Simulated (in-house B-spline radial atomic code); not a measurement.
**La: highest level by several methods**

Aim: see how far minus the highest orbital energy of La stands from its tabulated ionisation energy, method by method.

The numbers are computed with in-house B-spline radial atomic code version 1 (scalar-relativistic (X2C), several functionals, spin-polarised; spherical all-electron atom at the radial basis limit), except any that are marked as measured or tabulated.

## 1. Starting point

```
element       : lanthanum (Z = 57)
charge        : 0
electrons     : 57
configuration : [Xe] 5d1 6s2
nucleus       : Fermi, rms radius 4.855 fm
```

Outer shells as boxes (Hund's rule):

[Xe] 5d1 6s2
```
[Xe] core
5d [↑ ][  ][  ][  ][  ]
6s [↑↓]
```

Where spins are not typed, each open shell is filled with up spins first.

## 2. PBE, a GGA

Input settings:

```ini
Z = 57
electrons = 57.0
configuration = [Xe] 5d1 6s2
hamiltonian = x2c
method = pbe,pbe
spin_polarised = True
nucleus = fermi
rms_radius = 4.855
mass_number = 139
atomic_mass = 138.906362927
speed_of_light = 137.035999084
```

## 3. TPSS, a meta-GGA

Settings: those of step 2 with these lines changed.

```diff
@@ -4,3 +4,3 @@
 hamiltonian = x2c
-method = pbe,pbe
+method = tpss,tpss
 spin_polarised = True
```

## 4. exchange-only LDA

Settings: those of step 3 with these lines changed.

```diff
@@ -4,3 +4,3 @@
 hamiltonian = x2c
-method = tpss,tpss
+method = lda,
 spin_polarised = True
```

## 5. PW91, a GGA

Settings: those of step 4 with these lines changed.

```diff
@@ -4,3 +4,3 @@
 hamiltonian = x2c
-method = lda,
+method = pw91,pw91
 spin_polarised = True
```

## 6. r2SCAN, a meta-GGA

Settings: those of step 5 with these lines changed.

```diff
@@ -4,3 +4,3 @@
 hamiltonian = x2c
-method = pw91,pw91
+method = r2scan
 spin_polarised = True
```

## 7. Hartree-Fock

Settings: those of step 6 with these lines changed.

```diff
@@ -4,3 +4,3 @@
 hamiltonian = x2c
-method = r2scan
+method = hf
 spin_polarised = True
```

Before running: The tabulated ionisation energy is 5.5769 ± 0.0006 eV (measured; NIST Atomic Spectra Database). What does each method give, and which comes nearest?

As calculated:

| method | rung | total energy (hartree) | −ε highest (eV) | −ε less tabulated (eV) |
| --- | --- | --- | --- | --- |
| exchange-only LDA | LDA | -8479.8452 | 2.527 (5d up) | -3.050 |
| PBE | GGA | -8492.1185 | 3.308 (5d up) | -2.269 |
| PW91 | GGA | -8493.2201 | 3.344 (5d up) | -2.233 |
| TPSS | meta-GGA | -8492.1592 | 3.282 (5d up) | -2.295 |
| r2SCAN | meta-GGA | -8492.4943 | 3.335 (5d up) | -2.242 |
| Hartree-Fock | Hartree-Fock | -8489.3122 | 4.651 (6s down) | -0.926 |

What this shows: The tabulated ionisation energy is 5.5769 ± 0.0006 eV (measured; NIST Atomic Spectra Database). Hartree-Fock comes nearest (-0.926 eV) and exchange-only LDA is farthest (-3.050 eV, 55 %). Mean absolute error by rung (exchange-only levels left out): GGA 2.25 eV, meta-GGA 2.27 eV, Hartree-Fock 0.93 eV. Relativistic terms that these runs lack can be as large as the gaps between close methods, so the nearest may be so by luck. PBE is off by -2.269 eV. Spin-orbit coupling is left out. Open shells are averaged (over orientations, and over spins where the run is restricted), while tables refer to the lowest levels. The semilocal levels all lie too high, since self-interaction spoils the long-range potential; for them −ε is no ionisation energy.

Members of this set that are not shown: 4 used exact exchange with fractional occupations of an open shell, which is unsound here.

**Sources of the measured values.**

From NIST Atomic Spectra Database: ionisation energy of La 5.5769 ± 0.0006 eV.

Time and hardware: 6 timed runs behind this took 0.19 to 0.38 s of wall time each (median 0.29 s), on one thread (processor not recorded).
